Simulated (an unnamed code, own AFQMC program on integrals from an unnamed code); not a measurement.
# NiH2O (quintet): AFQMC on the coupled-cluster ladder, def2-TZVP

Aim: compute NiH2O (quintet) with auxiliary-field quantum Monte Carlo on the same integrals as coupled cluster, and set the energies side by side.

Program: unnamed code, Gaussian basis, and an in-house AFQMC program on its integrals; all values are calculated. Level of theory: def2-TZVP, frozen cores. These are calculated values, not measurements.

To be run: PBE (unrestricted); CCSD(T) on UHF; CCSD(T) on UHF; r2SCAN (unrestricted); CCSD(T) on UHF; PBE0 (unrestricted); B3LYP (unrestricted); wB97M-V (unrestricted); B2PLYP (unrestricted); Phaseless AFQMC, CISD trial on UHF; Phaseless AFQMC, single-determinant trial on UHF.

1 further run of the same task is left out (it didn't finish).

**1. What is computed**

The geometry is a PBE0/def2-TZVP stationary point (not a proven minimum) of the parent state, kept for this charge and spin.

4 atoms, charge 0, spin multiplicity 5.

Atoms are counted from 1 here; the program's logs count them from 0.

Bond lengths: Ni1–O2 2.146 Å, O2–H3 0.962 Å, O2–H4 0.962 Å. Angles: Ni1–O2–H3 125.8°, Ni1–O2–H4 125.8°, H3–O2–H4 108.3°.

**2. PBE (unrestricted)**

The input, in.yaml:

```yaml
crystal:
  periodic: [false, false, false]
  atoms:
    - {symbol: Ni, position_ang: [0.000000, 0.000000, 0.518829]}
    - {symbol: O, position_ang: [0.000000, 0.000000, -1.627289]}
    - {symbol: H, position_ang: [0.000000, 0.779808, -2.190693]}
    - {symbol: H, position_ang: [0.000000, -0.779808, -2.190693]}
basis:
  gaussian: {orbitals: def2-TZVP}
magnetization: {spin_polarized: true, initial_magnetization: 4}
hamiltonian: {xc: {name: PBE}}
output: {orbitals: {seedname: orbitals}}
```

The run is started by

```console
> dft run in.yaml --threads 1 --pin off --events-out ev --progress --plain --max-ram 8192MiB --backend cpu
```

Standard output:

```text
Functional definition: PBE
  name "PBE"
  cite "Perdew, Burke & Ernzerhof, Phys. Rev. Lett. 77, 3865 (1996) doi:10.1103/PhysRevLett.77.3865"
  parent pbe
  parameter kappa = 0.804
  parameter beta = 0.06672455060314922
  exchange = pbe_x(kappa = kappa, mu = beta*pi^2/3)
  correlation = pbe_c(beta = beta)
686 factors; their error is unknown
mean field evaluation 1: about -43101.5667 eV, gradient 4.6e1 eV
mean field evaluation 2: about -42892.2756 eV, gradient 1.8e2 eV
mean field evaluation 4: about -43106.7324 eV, gradient 3.9e1 eV
mean field evaluation 8: about -43106.7359 eV, gradient 3.9e1 eV
mean field evaluation 16: about -43109.9190 eV, gradient 6.7e-5 eV
mean field evaluation 32: about -43109.9211 eV, gradient 1.6e-5 eV
mean field evaluation 64: about -43107.9922 eV, gradient 1.0e1 eV
mean field evaluation 96: about -43109.4713 eV, gradient 4.2e-1 eV
mean field evaluation 128: about -43109.5632 eV, gradient 8.3e0 eV
mean field evaluation 160: about -43109.9166 eV, gradient 3.4e-1 eV
mean field evaluation 192: about -43108.9879 eV, gradient 3.0e0 eV
mean field evaluation 224: about -43109.8589 eV, gradient 1.2e0 eV
mean field -43109.92105799 eV, -1584.2603779271 hartree, gradient 6.4e-6 eV, S^2 6.001232; 17 other end points of the search recorded, 0 dependent functions left out
reference -43109.92110427 eV, -1584.2603796279 hartree; 21, 17 occupied and 67, 71 virtual orbitals, 686 factors
Total energy: -43109.92110427 eV, -1584.2603796279 hartree
```

It took 30 s on 1 thread of AMD EPYC 7R13 (Zen 3), shared host; peak memory 1.7 GiB.

From the report: ⟨S²⟩ of the determinant 6.001 (pure quintet: 6.00).

**3. CCSD(T) on UHF**

in.yaml: that of step 2 with these lines changed.

```diff
@@ -10,3 +10,2 @@
 magnetization: {spin_polarized: true, initial_magnetization: 4}
-hamiltonian: {xc: {name: PBE}}
-output: {orbitals: {seedname: orbitals}}
+correlation: {method: ccsd_t, electrons: outside_noble_gas, hamiltonian_folder: ham}
```

The run is started by

```console
> dft run in.yaml --threads 1 --pin off --events-out ev --progress --plain --max-ram 24576MiB --backend cuda --devices 0, --max-vram 18GiB
```

Standard output (excerpt; [...] marks lines left out):

```text
Functional definition: HF
  name "HF"
  cite "Fock, Z. Phys. 61, 126 (1930) doi:10.1007/BF01340294"
  parent pbe
[...]
744 factors; integrals over basis functions are off by at most 1.5e-3 eV
[...]
mean field -43070.14860491 eV, -1582.7987672353 hartree, gradient 1.9e-6 eV, S^2 6.002323; 51 other end points of the search recorded, 0 dependent functions left out
determinant -43070.14860491 eV, -1582.7987672353 hartree, with singles and doubles -43083.56255906 eV, -1583.2917209578 hartree
determinant -43070.11159557 eV, -1582.7974071672 hartree, with singles and doubles -43083.53670960 eV, -1583.2907710078 hartree
determinant -43070.02887422 eV, -1582.7943672136 hartree, with singles and doubles -43083.45993839 eV, -1583.2879497176 hartree
determinant -43069.97635712 eV, -1582.7924372456 hartree, with singles and doubles -43083.37718275 eV, -1583.2849085041 hartree
[...]
determinant -43069.68944680 eV, -1582.7818934860 hartree, with singles and doubles -43083.31070076 eV, -1583.2824653362 hartree
determinant -43069.63828478 eV, -1582.7800133165 hartree, with singles and doubles -43083.27765016 eV, -1583.2812507490 hartree
determinant -43069.59705016 eV, -1582.7784979721 hartree, with singles and doubles -43083.21635925 eV, -1583.2789983495 hartree
determinant -43069.26852129 eV, -1582.7664247587 hartree, with singles and doubles -43083.06618242 eV, -1583.2734794529 hartree
10 core orbitals not correlated: weight in the atoms' cores, before any rotation towards them, 1.000 or more for the frozen orbitals, at most 0.000 for the correlated occupied ones
reference -43070.14860491 eV, -1582.7987672353 hartree; 11, 7 occupied and 67, 71 virtual orbitals, 744 factors
second order -13.44003986 eV of doubles, -0.00000000 eV of singles
cycle   1  -13.42137105 eV  change    1.6e-6 eV  update   5.1e-6
perturbative correction -0.34013076 eV, -0.0124995749 hartree
Total energy: -43083.91010672 eV, -1583.3044930990 hartree
```

It took 71 s on 1 × NVIDIA H100 80GB HBM3 with 1 thread of AMD EPYC 7R13 (Zen 3), shared host; peak host memory 1.7 GiB.

From the report: ⟨S²⟩ of the determinant 6.002 (pure quintet: 6.00); correlation -13.7615 eV; T1 0.014; largest double amplitude 0.04.

This run also writes the integrals to the folder ham.

**4. CCSD(T) on UHF**

in.yaml: that of step 3 with these lines changed.

```diff
@@ -8,4 +8,4 @@
 basis:
-  gaussian: {orbitals: def2-TZVP}
+  gaussian: {orbitals: def2-TZVPP}
 magnetization: {spin_polarized: true, initial_magnetization: 4}
-correlation: {method: ccsd_t, electrons: outside_noble_gas, hamiltonian_folder: ham}
+correlation: {method: ccsd_t, electrons: outside_noble_gas}
```

Launched as before.

Standard output (excerpt; [...] marks lines left out):

```text
Functional definition: HF
  name "HF"
  cite "Fock, Z. Phys. 61, 126 (1930) doi:10.1007/BF01340294"
  parent pbe
[...]
810 factors; integrals over basis functions are off by at most 1.4e-3 eV
[...]
mean field -43071.25220248 eV, -1582.8393236977 hartree, gradient 5.2e-6 eV, S^2 6.002510; 35 other end points of the search recorded, 0 dependent functions left out
determinant -43071.25220248 eV, -1582.8393236977 hartree, with singles and doubles -43086.17182111 eV, -1583.3876095696 hartree
determinant -43071.22987565 eV, -1582.8385032018 hartree, with singles and doubles -43086.15394835 eV, -1583.3869527577 hartree
determinant -43071.14332943 eV, -1582.8353226870 hartree, with singles and doubles -43086.07102588 eV, -1583.3839054131 hartree
determinant -43071.08377935 eV, -1582.8331342618 hartree, with singles and doubles -43085.98754116 eV, -1583.3808374063 hartree
[...]
determinant -43070.86892021 eV, -1582.8252383341 hartree, with singles and doubles -43085.68727030 eV, -1583.3698026556 hartree
determinant -43070.76504872 eV, -1582.8214211273 hartree, with singles and doubles -43085.73974088 eV, -1583.3717309139 hartree
determinant -43070.57384789 eV, -1582.8143946266 hartree, with singles and doubles -43085.54668893 eV, -1583.3646363858 hartree
determinant -43070.57045176 eV, -1582.8142698209 hartree, with singles and doubles -43085.54961574 eV, -1583.3647439441 hartree
10 core orbitals not correlated: weight in the atoms' cores, before any rotation towards them, 1.000 or more for the frozen orbitals, at most 0.000 for the correlated occupied ones
reference -43071.25220248 eV, -1582.8393236977 hartree; 11, 7 occupied and 102, 106 virtual orbitals, 810 factors
second order -14.96401787 eV of doubles, -0.00000000 eV of singles
cycle   1  -14.83218619 eV  change   -1.5e-6 eV  update   5.7e-6
perturbative correction -0.42854768 eV, -0.0157488366 hartree
Total energy: -43086.51293634 eV, -1583.4001453232 hartree
```

Run time: 79 s. Hardware: 1 × NVIDIA H100 80GB HBM3 with 1 thread of AMD EPYC 7R13 (Zen 3), shared host; peak host memory 1.7 GiB.

From the report: ⟨S²⟩ of the determinant 6.003 (pure quintet: 6.00); correlation -15.2607 eV; T1 0.014; largest double amplitude 0.04.

**5. r2SCAN (unrestricted)**

in.yaml: that of step 4 with these lines changed.

```diff
@@ -8,4 +8,4 @@
 basis:
-  gaussian: {orbitals: def2-TZVPP}
+  gaussian: {orbitals: def2-TZVP}
 magnetization: {spin_polarized: true, initial_magnetization: 4}
-correlation: {method: ccsd_t, electrons: outside_noble_gas}
+hamiltonian: {xc: {name: r2SCAN}}
```

The run is started by

```console
> dft run in.yaml --threads 1 --pin off --events-out ev --progress --plain --max-ram 8192MiB --backend cpu
```

Standard output (excerpt; [...] marks lines left out):

```text
Functional definition: r2SCAN
  name "r2SCAN"
  cite "Furness, Kaplan, Ning, Perdew & Sun, J. Phys. Chem. Lett. 11, 8208 (2020) doi:10.1021/acs.jpclett.0c02405"
  cite "Furness, Kaplan, Ning, Perdew & Sun, J. Phys. Chem. Lett. 11, 9248 (2020) doi:10.1021/acs.jpclett.0c03077"
  parent r2scan
[...]
686 factors; their error is unknown
[...]
mean field -43117.71249861 eV, -1584.5467080887 hartree, gradient 9.2e-6 eV, S^2 6.003051; 19 other end points of the search recorded, 0 dependent functions left out
reference -43117.71251537 eV, -1584.5467087048 hartree; 21, 17 occupied and 67, 71 virtual orbitals, 686 factors
Total energy: -43117.71251537 eV, -1584.5467087048 hartree
```

Wall time 3.3 min (1 thread of AMD EPYC 7R13 (Zen 3), shared host); peak memory 1.7 GiB.

From the report: ⟨S²⟩ of the determinant 6.003 (pure quintet: 6.00).

**6. CCSD(T) on UHF**

in.yaml: that of step 5 with these lines changed.

```diff
@@ -8,4 +8,4 @@
 basis:
-  gaussian: {orbitals: def2-TZVP}
+  gaussian: {orbitals: "def2-QZVPP.json"}
 magnetization: {spin_polarized: true, initial_magnetization: 4}
-hamiltonian: {xc: {name: r2SCAN}}
+correlation: {method: ccsd_t, electrons: outside_noble_gas}
```

The run is started by

```console
> dft run in.yaml --threads 1 --pin off --events-out ev --progress --plain --max-ram 24576MiB --backend cuda --devices 0, --max-vram 18GiB
```

Standard output (excerpt; [...] marks lines left out):

```text
Functional definition: HF
  name "HF"
  cite "Fock, Z. Phys. 61, 126 (1930) doi:10.1007/BF01340294"
  parent pbe
[...]
1410 factors; integrals over basis functions are off by at most 8.7e-4 eV
[...]
mean field -43072.69296027 eV, -1582.8922705698 hartree, gradient 2.1e-6 eV, S^2 6.002494; 37 other end points of the search recorded, 0 dependent functions left out
determinant -43072.69296027 eV, -1582.8922705698 hartree, with singles and doubles -43088.67111340 eV, -1583.4794568673 hartree
determinant -43072.68016364 eV, -1582.8918003027 hartree, with singles and doubles -43088.66160856 eV, -1583.4791075708 hartree
determinant -43072.59215989 eV, -1582.8885662242 hartree, with singles and doubles -43088.57357656 eV, -1583.4758724545 hartree
determinant -43072.53140344 eV, -1582.8863334661 hartree, with singles and doubles -43088.49671438 eV, -1583.4730478215 hartree
[...]
determinant -43072.36324181 eV, -1582.8801536402 hartree, with singles and doubles -43088.15507657 eV, -1583.4604928636 hartree
determinant -43072.35531352 eV, -1582.8798622809 hartree, with singles and doubles -43088.14782785 eV, -1583.4602264777 hartree
determinant -43072.16660924 eV, -1582.8729275265 hartree, with singles and doubles -43088.11825290 eV, -1583.4591396184 hartree
determinant -43072.04927468 eV, -1582.8686155608 hartree, with singles and doubles -43088.00240120 eV, -1583.4548821469 hartree
10 core orbitals not correlated: weight in the atoms' cores, before any rotation towards them, 1.000 or more for the frozen orbitals, at most 0.000 for the correlated occupied ones
reference -43072.69296027 eV, -1582.8922705698 hartree; 11, 7 occupied and 196, 200 virtual orbitals, 1410 factors
second order -16.03637934 eV of doubles, -0.00000000 eV of singles
cycle   1  -15.81472784 eV  change    1.3e-6 eV  update   5.6e-6
perturbative correction -0.51550300 eV, -0.0189443857 hartree
Total energy: -43089.02319111 eV, -1583.4923954843 hartree
```

Run time: 2.1 min. Hardware: 1 × NVIDIA H100 80GB HBM3 with 1 thread of AMD EPYC 7R13 (Zen 3), shared host; peak host memory 1.7 GiB.

From the report: ⟨S²⟩ of the determinant 6.002 (pure quintet: 6.00); correlation -16.3302 eV; T1 0.016; largest double amplitude 0.03.

[end of part 1 of 2]
